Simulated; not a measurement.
# CH6S2Si: single points with varied inputs, part 2 of 2

Gaussian basis; the settings change from run to run.

**9. SPW92/6-31G***

Set apart from the defaults: multiplicity 3, a grid of angular degree 47, a point charge of -1.00 e beside it.

in.yaml

```yaml
crystal:
  periodic: [false, false, false]
  atoms:
    - {symbol: C, position_ang: [-0.315983, 1.355340, -0.449788]}
    - {symbol: Si, position_ang: [0.315958, -0.365237, -0.769975]}
    - {symbol: S, position_ang: [1.476723, -1.123154, 0.874834]}
    - {symbol: S, position_ang: [0.011137, -1.055983, 2.327555]}
    - {symbol: H, position_ang: [0.512896, 2.050981, -0.305882]}
    - {symbol: H, position_ang: [-0.916904, 1.698999, -1.296088]}
    - {symbol: H, position_ang: [-0.942593, 1.368790, 0.444112]}
    - {symbol: H, position_ang: [-0.807140, -1.304697, -1.027133]}
    - {symbol: H, position_ang: [1.263225, -0.397381, -1.918100]}
    - {symbol: H, position_ang: [-0.514120, -2.278758, 2.123365]}
basis:
  gaussian: {orbitals: "6-31G*", final_grid: {core_spheres: 20, valence_spheres: 16, degree: 47}, point_charges: [{charge: -1.00, position_ang: [4.768, -0.481, -0.448]}]}
magnetization: {spin_polarized: true, initial_magnetization: 2}
hamiltonian: {xc: {name: SPW92}}
output: {forces: true}
```

Run with:

```
$ dft run in.yaml --threads 2 --pin off --events-out ev --progress --plain --max-ram 4352MiB
```

Output:

```text
Functional definition: SPW92
  name "SPW92"
  cite "Dirac, Proc. Camb. Phil. Soc. 26, 376 (1930) doi:10.1017/S0305004100016108"
  cite "Slater, Phys. Rev. 81, 385 (1951) doi:10.1103/PhysRev.81.385"
  cite "Perdew & Wang, Phys. Rev. B 45, 13244 (1992) doi:10.1103/PhysRevB.45.13244"
  exchange = slater_x
  correlation = pw_c
1065 factors; their error is unknown
mean field evaluation 1: about -30553.2769 eV, gradient 3.9e1 eV
mean field evaluation 2: about -30533.9754 eV, gradient 6.6e1 eV
mean field evaluation 4: about -30559.1484 eV, gradient 1.6e1 eV
mean field evaluation 8: about -30560.9306 eV, gradient 5.4e0 eV
mean field evaluation 16: about -30561.1699 eV, gradient 1.8e-3 eV
mean field evaluation 32: about -30561.1057 eV, gradient 2.8e0 eV
mean field -30561.16989511 eV, -1123.1022785403 hartree, gradient 1.8e-5 eV, S^2 2.002095; 6 other end points of the search recorded, 0 dependent functions left out
the calculation of the forces begins
reference -30561.16992795 eV, -1123.1022797473 hartree; 30, 28 occupied and 54, 56 virtual orbitals, 1065 factors
Total energy: -30561.16992795 eV, -1123.1022797473 hartree
Atom 0 at    -0.315983     1.355340    -0.449788 Å, force     0.072629    -0.226987     0.269508 eV/Å
Atom 1 at     0.315958    -0.365237    -0.769975 Å, force     0.968339    -0.684340    -0.334852 eV/Å
Atom 2 at     1.476723    -1.123154     0.874834 Å, force     3.994477     0.676707    -4.233977 eV/Å
Atom 3 at     0.011137    -1.055983     2.327555 Å, force    -3.700607     0.196764     5.240416 eV/Å
Atom 4 at     0.512896     2.050981    -0.305882 Å, force     0.347557     0.219464     0.047606 eV/Å
Atom 5 at    -0.916904     1.698999    -1.296088 Å, force    -0.175135     0.037011    -0.386580 eV/Å
Atom 6 at    -0.942593     1.368790     0.444112 Å, force    -0.251256     0.017939     0.391822 eV/Å
Atom 7 at    -0.807140    -1.304697    -1.027133 Å, force    -0.456445    -0.213937    -0.034253 eV/Å
Atom 8 at     1.263225    -0.397381    -1.918100 Å, force    -0.097241     0.100992    -0.296800 eV/Å
Atom 9 at    -0.514120    -2.278758     2.123365 Å, force    -0.690715    -0.155549    -0.603788 eV/Å
Dipole moment:     0.133287     0.084701    -0.479557 e Å
```

Run time: 6 s. Hardware: 2 threads of Arm Neoverse V1, shared host; peak memory 0.51 GiB.

Largest force 6.418 eV/Å, dipole 2.43 D, ⟨S²⟩ 2.002.

**10. B97M-V/def2-TZVPD**

Set apart from the defaults: coordinates scaled by 0.92, a grid of angular degree 47.

in.yaml

```yaml
crystal:
  periodic: [false, false, false]
  atoms:
    - {symbol: C, position_ang: [-0.290704, 1.246913, -0.413805]}
    - {symbol: Si, position_ang: [0.290682, -0.336018, -0.708377]}
    - {symbol: S, position_ang: [1.358585, -1.033302, 0.804847]}
    - {symbol: S, position_ang: [0.010246, -0.971505, 2.141350]}
    - {symbol: H, position_ang: [0.471865, 1.886902, -0.281412]}
    - {symbol: H, position_ang: [-0.843552, 1.563079, -1.192401]}
    - {symbol: H, position_ang: [-0.867186, 1.259287, 0.408583]}
    - {symbol: H, position_ang: [-0.742569, -1.200321, -0.944963]}
    - {symbol: H, position_ang: [1.162167, -0.365591, -1.764652]}
    - {symbol: H, position_ang: [-0.472991, -2.096457, 1.953496]}
basis:
  gaussian: {orbitals: def2-TZVPD, final_grid: {core_spheres: 20, valence_spheres: 16, degree: 47}}
hamiltonian: {xc: {name: B97M-V}}
output: {forces: true}
```

The command is unchanged.

Output:

```text
Functional definition: B97M-V
  name "B97M-V"
  cite "Mardirossian & Head-Gordon, J. Chem. Phys. 142, 074111 (2015) doi:10.1063/1.4907719"
  cite "Becke, J. Chem. Phys. 107, 8554 (1997) doi:10.1063/1.475007"
  cite "Vydrov & Van Voorhis, J. Chem. Phys. 133, 244103 (2010) doi:10.1063/1.3521275"
  # Of w^i u^j: cxij and so on, Table III.
  parameter cx00 = 1.000
  parameter cx01 = 1.308
  parameter cx02 = 1.901
  parameter cx10 = 0.416
  parameter cx11 = 3.070
  parameter css00 = 1.000
  parameter css02 = -1.855
  parameter css10 = -5.668
  parameter css32 = -20.497
  parameter css42 = -20.364
  parameter cos00 = 1.000
  parameter cos01 = 1.573
  parameter cos03 = -6.298
  parameter cos10 = 2.535
  parameter cos32 = -6.427
  parameter b = 6.0
  parameter c = 0.01
  gx(w, u) = cx00 + cx01*u + cx02*u^2 + (cx10 + cx11*u)*w
  gss(w, u) = css00 + css02*u^2 + css10*w + (css32*w^3 + css42*w^4)*u^2
  gos(w, u) = cos00 + cos01*u + cos03*u^3 + cos10*w + cos32*w^3*u^2
  exchange = spin_sum(e_x_unif_s*gx(b97_w, b97_u_x))
  correlation = spin_sum(e_c_pw_mod_same_spin*gss(b97_w, b97_u_same))
      + integral(e_c_pw_mod_opposite_spin*gos(b97_w_opposite, b97_u_opposite)) + vv10(b, c)
1341 factors; their error is unknown
mean field evaluation 1: about -30668.5624 eV, gradient 5.9e1 eV
mean field evaluation 2: about -30662.6342 eV, gradient 7.1e1 eV
mean field evaluation 4: about -30676.4576 eV, gradient 4.4e0 eV
mean field evaluation 8: about -30676.5162 eV, gradient 1.0e-1 eV
mean field evaluation 16: about -30676.4914 eV, gradient 3.1e-4 eV
mean field -30676.49141681 eV, -1127.3402662950 hartree, gradient 3.7e-5 eV, S^2 0.000000; 0 other end points of the search recorded, 0 dependent functions left out
the calculation of the forces begins
reference -30676.49151382 eV, -1127.3402698602 hartree; 29, 29 occupied and 197, 197 virtual orbitals, 1341 factors
Total energy: -30676.49151382 eV, -1127.3402698602 hartree
Atom 0 at    -0.290704     1.246913    -0.413805 Å, force    -0.045031     0.045507    -0.124064 eV/Å
Atom 1 at     0.290682    -0.336018    -0.708377 Å, force    -0.144228    -0.490887    -0.971612 eV/Å
Atom 2 at     1.358585    -1.033302     0.804847 Å, force     4.938926    -1.362965    -0.070404 eV/Å
Atom 3 at     0.010246    -0.971505     2.141350 Å, force    -1.412854     3.170846     3.547162 eV/Å
Atom 4 at     0.471865     1.886902    -0.281412 Å, force     2.667584     2.348396     0.470753 eV/Å
Atom 5 at    -0.843552     1.563079    -1.192401 Å, force    -1.979860     1.221956    -2.690318 eV/Å
Atom 6 at    -0.867186     1.259287     0.408583 Å, force    -2.079502     0.152720     2.889719 eV/Å
Atom 7 at    -0.742569    -1.200321    -0.944963 Å, force    -2.046445    -1.725770    -0.536312 eV/Å
Atom 8 at     1.162167    -0.365591    -1.764652 Å, force     1.668219    -0.078016    -2.145114 eV/Å
Atom 9 at    -0.472991    -2.096457     1.953496 Å, force    -1.566809    -3.281787    -0.369810 eV/Å
Dipole moment:    -0.215486     0.098474    -0.081735 e Å
```

Wall time 17 s (2 threads of Arm Neoverse V1, shared host); peak memory 0.51 GiB.

Largest force 5.124 eV/Å, dipole 1.20 D.

**11. All runs side by side**

```tsv
level	charge	multiplicity	geometry	functions	energy (eV)	time
PBE/cc-pVDZ	0	1	relaxed, point charge	98	-30669.011	1.4 s
PBE0-DH/cc-pVDZ	0	1	relaxed	98	-30669.963	2.4 s
B2GP-PLYP/def2-mTZVP	0	1	relaxed	103	-30735.159	7 s
wB97X/6-31G	0	1	relaxed	60	-30678.589	3.7 s
revPBE0/cc-pVTZ-DK	1	2	relaxed	216	-30747.651	28 s
CAM-B3LYP/6-31G*	0	1	scaled, point charge	84	-30682.868	2 s
wPBEh/def2-SVP	0	1	relaxed	98	-30663.201	7.5 s
SPW92/6-31G*	0	3	relaxed, point charge	84	-30561.170	6 s
B97M-V/def2-TZVPD	0	1	scaled	226	-30676.492	17 s
```

**12. Outcome**

What follows sums up all 2 parts.

| quantity | value |
| --- | --- |
| runs | 9 |
| quickest | PBE/cc-pVDZ, 1.4 s |
| slowest | revPBE0/cc-pVTZ-DK, 28 s |
| spread of total energies, same state and geometry | 72.0 eV |
| dipole, same state and geometry | 1.61 to 1.72 D |

Run time spans a factor of 20, from PBE/cc-pVDZ to revPBE0/cc-pVTZ-DK. The jobs differ in tasks and options as well as level. The totals spread over 72 eV; they can't be compared across methods or bases. Some of these runs are scalar-relativistic and others not, which shifts the totals of all-electron atoms past neon by eV; core potentials, where a basis has them, take the core out of the total altogether. At the PBE0-D4/def2-TZVP geometry and in the same state, runs without warnings or point charges leave forces up to 0.69 eV/Å (B2GP-PLYP/def2-mTZVP), against 5.1 eV/Å where the atoms were moved.
